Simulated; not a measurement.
# TiHCl (triplet): correlated methods under varied settings at a displaced geometry (v2)

Aim: run TiHCl (triplet) at one geometry under a spread of methods and options, and see what each costs and gives.

Computed with an electronic-structure code, Gaussian basis. Level: the settings change from run to run.

32 further runs of the same task are left out: 8 for a known fault of the program, 12 that didn't finish, 12 set aside as unsound or not needed. Runs told in other sessions of the task aren't counted.

## Step 1: The geometry

The geometry is a PBE0/def2-TZVP stationary point (not a proven minimum) with its atoms shifted at random (size 0.100 Å).

3 atoms, charge 0, spin multiplicity 3.

Atoms are counted from 1 here; the program's logs count them from 0.

Bond lengths: Ti1–Cl2 2.249 Å, Ti1–H3 1.811 Å. Angles: Cl2–Ti1–H3 173.0°.

## Step 2: MRCISD+Q(10,6)/STO-3G

File in.yaml:

```yaml
crystal:
  periodic: [false, false, false]
  atoms:
    - {symbol: Ti, position_ang: [0.084376, 0.005225, 0.144898]}
    - {symbol: Cl, position_ang: [-0.080498, 0.013599, -2.098409]}
    - {symbol: H, position_ang: [-0.003878, -0.018825, 1.953511]}
basis:
  gaussian: {orbitals: STO-3G}
magnetization: {spin_polarized: false, initial_magnetization: 2}
correlation: {method: fic_mrcisd_q, electrons: all, active_space: {window: {electrons: 10, orbitals: 6}, states: [{multiplicity: 3, weights: [1, 0.5, 0.5]}]}}
```

The run is started by

```sh
dft run in.yaml --threads 1 --pin off --events-out ev --progress --plain --max-ram 2393MiB
```

Log:

```text
Functional definition: HF
  name "HF"
  cite "Fock, Z. Phys. 61, 126 (1930) doi:10.1007/BF01340294"
  parent pbe
  exchange = exact_x
  correlation = 0
535 factors; integrals over basis functions are off by at most 7.3e-8 eV
mean field evaluation 1: about -35233.0845 eV, gradient 1.8e1 eV
mean field evaluation 2: about -35233.1064 eV, gradient 1.8e1 eV
mean field evaluation 4: about -35235.2960 eV, gradient 1.2e0 eV
mean field evaluation 8: about -35235.3208 eV, gradient 5.1e-1 eV
mean field evaluation 16: about -35236.6398 eV, gradient 7.4e-5 eV
mean field evaluation 32: about -35236.6398 eV, gradient 6.9e-4 eV
mean field evaluation 64: about -35235.9310 eV, gradient 5.6e0 eV
mean field evaluation 96: about -35235.3202 eV, gradient 5.2e-3 eV
mean field -35236.63983383 eV, -1294.9226296408 hartree, gradient 2.5e-6 eV, S^2 2.000000; 11 other end points of the search recorded, 0 dependent functions left out
[... 1 line left out ...]
state -35236.42257214 eV, -1294.9146454210 hartree
state -35229.86137014 eV, -1294.6735256951 hartree
state -35228.12107092 eV, -1294.6095708783 hartree
contracted CI cycle   1: correlation 0.00000000 eV, 0.0000000000 hartree, residual 1.34e1 eV
contracted CI cycle   2: correlation -2.37516232 eV, -0.0872856052 hartree, residual 2.59e0 eV
contracted CI cycle   3: correlation -2.51235020 eV, -0.0923271670 hartree, residual 8.27e-1 eV
contracted CI cycle   4: correlation -2.52497399 eV, -0.0927910825 hartree, residual 3.10e-1 eV
contracted CI cycle   5: correlation -2.52717317 eV, -0.0928719011 hartree, residual 1.44e-1 eV
contracted CI cycle   6: correlation -2.52754811 eV, -0.0928856799 hartree, residual 4.96e-2 eV
contracted CI cycle   7: correlation -2.52759399 eV, -0.0928873659 hartree, residual 1.98e-2 eV
contracted CI cycle   8: correlation -2.52760406 eV, -0.0928877361 hartree, residual 1.15e-2 eV
contracted CI cycle   9: correlation -2.52760632 eV, -0.0928878191 hartree, residual 4.87e-3 eV
contracted CI cycle  10: correlation -2.52760697 eV, -0.0928878429 hartree, residual 3.12e-3 eV
state -35236.42257214 eV, -1294.9146454210 hartree; corrected -35239.12180305 eV, -1295.0138403274 hartree
contracted CI cycle   1: correlation 0.00000000 eV, 0.0000000000 hartree, residual 1.41e1 eV
contracted CI cycle   2: correlation -3.28552972 eV, -0.1207409903 hartree, residual 3.18e0 eV
contracted CI cycle   3: correlation -3.60414557 eV, -0.1324499067 hartree, residual 1.38e0 eV
contracted CI cycle   4: correlation -3.66574915 eV, -0.1347137967 hartree, residual 6.92e-1 eV
contracted CI cycle   5: correlation -3.68141448 eV, -0.1352894866 hartree, residual 3.49e-1 eV
contracted CI cycle   6: correlation -3.68536487 eV, -0.1354346610 hartree, residual 2.06e-1 eV
contracted CI cycle   7: correlation -3.68735044 eV, -0.1355076295 hartree, residual 1.79e-1 eV
contracted CI cycle   8: correlation -3.68979133 eV, -0.1355973303 hartree, residual 2.82e-1 eV
contracted CI cycle   9: correlation -3.67933290 eV, -0.1352129903 hartree, residual 7.74e-1 eV
contracted CI cycle  10: correlation -3.68541056 eV, -0.1354363399 hartree, residual 1.59e-1 eV
contracted CI cycle  11: correlation -3.68616892 eV, -0.1354642091 hartree, residual 9.52e-2 eV
contracted CI cycle  12: correlation -3.68644275 eV, -0.1354742723 hartree, residual 5.19e-2 eV
contracted CI cycle  13: correlation -3.68652379 eV, -0.1354772506 hartree, residual 3.05e-2 eV
contracted CI cycle  14: correlation -3.68657319 eV, -0.1354790657 hartree, residual 3.12e-2 eV
contracted CI cycle  15: correlation -3.68663785 eV, -0.1354814420 hartree, residual 4.18e-2 eV
contracted CI cycle  16: correlation -3.68684373 eV, -0.1354890080 hartree, residual 1.06e-1 eV
contracted CI cycle  17: correlation -3.68547915 eV, -0.1354388608 hartree, residual 2.83e-1 eV
contracted CI cycle  18: correlation -3.68628882 eV, -0.1354686155 hartree, residual 5.88e-2 eV
contracted CI cycle  19: correlation -3.68637817 eV, -0.1354718989 hartree, residual 3.80e-2 eV
[... 548 lines left out ...]
contracted CI cycle 129: correlation -3.07162916 eV, -0.1128802897 hartree, residual 3.56e-3 eV
contracted CI cycle 130: correlation -3.07162432 eV, -0.1128801119 hartree, residual 2.98e-2 eV
contracted CI cycle 131: correlation -3.07162861 eV, -0.1128802695 hartree, residual 2.87e-3 eV
contracted CI cycle 132: correlation -3.07162896 eV, -0.1128802823 hartree, residual 2.45e-3 eV
contracted CI cycle 133: correlation -3.07162999 eV, -0.1128803202 hartree, residual 9.03e-3 eV
contracted CI cycle 134: correlation -3.07162860 eV, -0.1128802692 hartree, residual 3.19e-3 eV
contracted CI cycle 135: correlation -3.07162889 eV, -0.1128802799 hartree, residual 1.84e-3 eV
contracted CI cycle 136: correlation -3.07162917 eV, -0.1128802899 hartree, residual 3.15e-3 eV
contracted CI cycle 137: correlation -3.07162854 eV, -0.1128802667 hartree, residual 4.26e-3 eV
contracted CI cycle 138: correlation -3.07162888 eV, -0.1128802793 hartree, residual 1.63e-3 eV
contracted CI cycle 139: correlation -3.07162902 eV, -0.1128802845 hartree, residual 1.73e-3 eV
contracted CI cycle 140: correlation -3.07162068 eV, -0.1128799778 hartree, residual 1.04e-1 eV
contracted CI cycle 141: correlation -3.07162889 eV, -0.1128802796 hartree, residual 1.65e-3 eV
contracted CI cycle 142: correlation -3.07162899 eV, -0.1128802833 hartree, residual 1.25e-3 eV
contracted CI cycle 143: correlation -3.07162914 eV, -0.1128802888 hartree, residual 2.54e-3 eV
contracted CI cycle 144: correlation -3.07162886 eV, -0.1128802787 hartree, residual 2.37e-3 eV
contracted CI cycle 145: correlation -3.07162899 eV, -0.1128802833 hartree, residual 1.05e-3 eV
contracted CI cycle 146: correlation -3.07162905 eV, -0.1128802854 hartree, residual 1.11e-3 eV
contracted CI cycle 147: correlation -3.07162831 eV, -0.1128802583 hartree, residual 1.43e-2 eV
contracted CI cycle 148: correlation -3.07162899 eV, -0.1128802834 hartree, residual 1.02e-3 eV
contracted CI cycle 149: correlation -3.07162903 eV, -0.1128802849 hartree, residual 8.17e-4 eV
contracted CI cycle 150: correlation -3.07162911 eV, -0.1128802876 hartree, residual 1.93e-3 eV
contracted CI cycle 151: correlation -3.07162899 eV, -0.1128802832 hartree, residual 1.36e-3 eV
contracted CI cycle 152: correlation -3.07162903 eV, -0.1128802849 hartree, residual 6.65e-4 eV
contracted CI cycle 153: correlation -3.07162906 eV, -0.1128802858 hartree, residual 8.03e-4 eV
contracted CI cycle 154: correlation -3.07162894 eV, -0.1128802814 hartree, residual 3.22e-3 eV
contracted CI cycle 155: correlation -3.07162903 eV, -0.1128802848 hartree, residual 6.24e-4 eV
contracted CI cycle 156: correlation -3.07162905 eV, -0.1128802855 hartree, residual 5.43e-4 eV
contracted CI cycle 157: correlation -3.07162909 eV, -0.1128802869 hartree, residual 1.60e-3 eV
contracted CI cycle 158: correlation -3.07162903 eV, -0.1128802849 hartree, residual 7.24e-4 eV
contracted CI cycle 159: correlation -3.07162905 eV, -0.1128802854 hartree, residual 4.09e-4 eV
contracted CI cycle 160: correlation -3.07162906 eV, -0.1128802858 hartree, residual 5.93e-4 eV
contracted CI cycle 161: correlation -3.07162903 eV, -0.1128802846 hartree, residual 1.17e-3 eV
contracted CI cycle 162: correlation -3.07162905 eV, -0.1128802854 hartree, residual 3.58e-4 eV
contracted CI cycle 163: correlation -3.07162905 eV, -0.1128802856 hartree, residual 3.60e-4 eV
contracted CI cycle 164: correlation -3.07162913 eV, -0.1128802886 hartree, residual 4.97e-3 eV
contracted CI cycle 165: correlation -3.07162904 eV, -0.1128802854 hartree, residual 3.84e-4 eV
contracted CI cycle 166: correlation -3.07162905 eV, -0.1128802856 hartree, residual 2.83e-4 eV
contracted CI cycle 167: correlation -3.07162906 eV, -0.1128802858 hartree, residual 5.74e-4 eV
contracted CI cycle 168: correlation -3.07162904 eV, -0.1128802853 hartree, residual 5.00e-4 eV
contracted CI cycle 169: correlation -3.07162905 eV, -0.1128802855 hartree, residual 2.32e-4 eV
state -35227.30922043 eV, -1294.5797359228 hartree; corrected -35231.22900716 eV, -1294.7237854285 hartree
state -35236.42264441 eV, -1294.9146480771 hartree; corrected -35239.11701410 eV, -1295.0136643366 hartree
state -35229.86142918 eV, -1294.6735278645 hartree; corrected -35234.14582328 eV, -1294.8309764437 hartree
state -35228.12067118 eV, -1294.6095561879 hartree; corrected -35234.56855258 eV, -1294.8465114590 hartree
the orbitals are reached from a further start. From the first start the search ends at -35232.70553840 eV, -1294.7780469508 hartree
WARN: 2 active orbitals are nearly empty or full. The corrections depend on them more than the energy does, and are more stable in an active space without them
WARN: the results are in doubt because another end's mean lies 0.000 eV lower, and its corrected mean 0.058 eV higher
Total energy: -35236.73710101 eV, -1294.9262041440 hartree
In doubt: another end's mean lies 0.000 eV lower, and its corrected mean 0.058 eV higher
```

It took 29 s on 1 thread of Arm Neoverse V1, shared host.

From the report: 26 determinants; active occupations (of the averaged states) 2.00, 2.00, 1.75, 1.75, 1.50, 1.00. Mind the lines of doubt at the end of the log.

## Step 3: MP2 on UHF/def2-SVP

File in.yaml:

```yaml
crystal:
  periodic: [false, false, false]
  atoms:
    - {symbol: Ti, position_ang: [0.084376, 0.005225, 0.144898]}
    - {symbol: Cl, position_ang: [-0.080498, 0.013599, -2.098409]}
    - {symbol: H, position_ang: [-0.003878, -0.018825, 1.953511]}
basis:
  gaussian: {orbitals: def2-SVP}
magnetization: {spin_polarized: true, initial_magnetization: 2}
correlation: {method: mp2, electrons: outside_noble_gas}
```

The command is unchanged.

Log:

```text
Functional definition: HF
  name "HF"
  cite "Fock, Z. Phys. 61, 126 (1930) doi:10.1007/BF01340294"
  parent pbe
  exchange = exact_x
  correlation = 0
563 factors; integrals over basis functions are off by at most 8.4e-4 eV
mean field evaluation 1: about -35595.6153 eV, gradient 1.9e1 eV
mean field evaluation 2: about -35595.7004 eV, gradient 1.9e1 eV
mean field evaluation 4: about -35599.3215 eV, gradient 3.0e0 eV
mean field evaluation 8: about -35599.8142 eV, gradient 1.3e0 eV
mean field evaluation 16: about -35600.5279 eV, gradient 5.4e0 eV
mean field evaluation 32: about -35600.6675 eV, gradient 8.7e-8 eV
mean field evaluation 64: about -35600.6676 eV, gradient 3.7e-2 eV
mean field evaluation 96: about -35600.6677 eV, gradient 1.6e-5 eV
mean field evaluation 128: about -35600.4903 eV, gradient 5.8e-1 eV
mean field evaluation 160: about -35600.7897 eV, gradient 3.8e-6 eV
mean field evaluation 192: about -35600.7898 eV, gradient 9.1e-2 eV
mean field evaluation 224: about -35600.7897 eV, gradient 3.5e-2 eV
mean field evaluation 256: about -35600.7897 eV, gradient 4.7e-8 eV
mean field evaluation 288: about -35600.7897 eV, gradient 2.9e-6 eV
mean field evaluation 320: about -35600.7118 eV, gradient 3.3e-1 eV
mean field evaluation 352: about -35596.9242 eV, gradient 1.8e1 eV
mean field evaluation 384: about -35600.6898 eV, gradient 5.9e-1 eV
mean field evaluation 416: about -35600.6672 eV, gradient 6.6e-2 eV
mean field -35600.78973792 eV, -1308.3048917865 hartree, gradient 2.1e-8 eV, S^2 2.021352; 15 other end points of the search recorded, 0 dependent functions left out
14 core orbitals not correlated: weight in the atoms' cores, before any rotation towards them, 0.998 or more for the frozen orbitals, at most 0.001 for the correlated occupied ones
reference -35600.78973792 eV, -1308.3048917865 hartree; 7, 5 occupied and 33, 35 virtual orbitals, 563 factors
second order -4.84859002 eV of doubles, -0.00000000 eV of singles
Total energy: -35605.63832794 eV, -1308.4830741832 hartree
```

Run time: 31 s. Hardware: 1 thread of Arm Neoverse V1, shared host.

From the report: ⟨S²⟩ of the determinant 2.021 (pure triplet: 2.00).

## Step 4: HF (ROHF)/def2-SVP

in.yaml: that of step 3 with these lines changed.

```diff
@@ -8,3 +8,4 @@
   gaussian: {orbitals: def2-SVP}
-magnetization: {spin_polarized: true, initial_magnetization: 2}
-correlation: {method: mp2, electrons: outside_noble_gas}
+magnetization: {spin_polarized: false, initial_magnetization: 2}
+hamiltonian: {xc: hf}
+output: {forces: true, orbitals: {seedname: orbitals}}
```

Launched as before.

Log:

```text
Functional definition: HF
  name "HF"
  cite "Fock, Z. Phys. 61, 126 (1930) doi:10.1007/BF01340294"
  parent pbe
  exchange = exact_x
  correlation = 0
563 factors; integrals over basis functions are off by at most 8.4e-4 eV
mean field evaluation 1: about -35595.4772 eV, gradient 2.3e1 eV
mean field evaluation 2: about -35595.5623 eV, gradient 2.3e1 eV
mean field evaluation 4: about -35599.3034 eV, gradient 3.3e0 eV
mean field evaluation 8: about -35599.8869 eV, gradient 1.6e0 eV
mean field evaluation 16: about -35600.5292 eV, gradient 1.8e-1 eV
mean field evaluation 32: about -35600.5847 eV, gradient 9.8e-6 eV
mean field evaluation 64: about -35600.5847 eV, gradient 3.4e-2 eV
mean field evaluation 96: about -35600.5848 eV, gradient 4.9e-5 eV
mean field evaluation 128: about -35600.5828 eV, gradient 1.3e-1 eV
mean field evaluation 160: about -35600.5846 eV, gradient 2.0e-2 eV
mean field evaluation 192: about -35600.5720 eV, gradient 6.8e-2 eV
mean field evaluation 224: about -35600.6566 eV, gradient 1.4e-4 eV
mean field evaluation 256: about -35600.1431 eV, gradient 1.0e1 eV
mean field evaluation 288: about -35600.6352 eV, gradient 1.7e-1 eV
mean field evaluation 320: about -35600.4347 eV, gradient 9.1e-1 eV
mean field evaluation 352: about -35593.8908 eV, gradient 5.4e0 eV
mean field evaluation 384: about -35600.1076 eV, gradient 3.2e0 eV
mean field evaluation 416: about -35600.1289 eV, gradient 1.1e0 eV
mean field evaluation 448: about -35600.5248 eV, gradient 1.4e-1 eV
mean field evaluation 480: about -35600.5136 eV, gradient 2.4e-1 eV
mean field evaluation 512: about -35600.6559 eV, gradient 2.9e-2 eV
mean field evaluation 544: about -35594.0357 eV, gradient 1.8e1 eV
mean field evaluation 576: about -35600.6566 eV, gradient 6.6e-5 eV
mean field evaluation 608: about -35600.6566 eV, gradient 3.5e-3 eV
mean field evaluation 640: about -35600.6158 eV, gradient 1.4e-1 eV
mean field evaluation 672: about -35600.5885 eV, gradient 2.9e-1 eV
mean field evaluation 704: about -35600.5293 eV, gradient 3.3e0 eV
mean field evaluation 736: about -35600.5682 eV, gradient 2.6e-1 eV
mean field evaluation 768: about -35600.5144 eV, gradient 6.0e-2 eV
mean field evaluation 800: about -35600.6566 eV, gradient 2.0e-5 eV
mean field evaluation 832: about -35599.5909 eV, gradient 1.7e0 eV
mean field evaluation 864: about -35588.7538 eV, gradient 8.0e0 eV
mean field -35600.65664189 eV, -1308.3000005976 hartree, gradient 3.0e-11 eV, S^2 2.000000; 9 other end points of the search recorded, 0 dependent functions left out
the calculation of the forces begins
reference -35600.65664189 eV, -1308.3000005976 hartree; 21, 19 occupied and 33, 35 virtual orbitals, 563 factors
Total energy: -35600.65664189 eV, -1308.3000005976 hartree
Atom 0 at     0.084376     0.005225     0.144898 Å, force     0.097397     0.001405     0.655272 eV/Å
Atom 1 at    -0.080498     0.013599    -2.098409 Å, force    -0.078760     0.004376    -1.111255 eV/Å
Atom 2 at    -0.003878    -0.018825     1.953511 Å, force    -0.018637    -0.005781     0.455983 eV/Å
Dipole moment:     0.140207     0.009245     0.181540 e Å
```

Run time: 22 s. Hardware: 1 thread of Arm Neoverse V1, shared host.

(Part 1 of 2 ends here.)
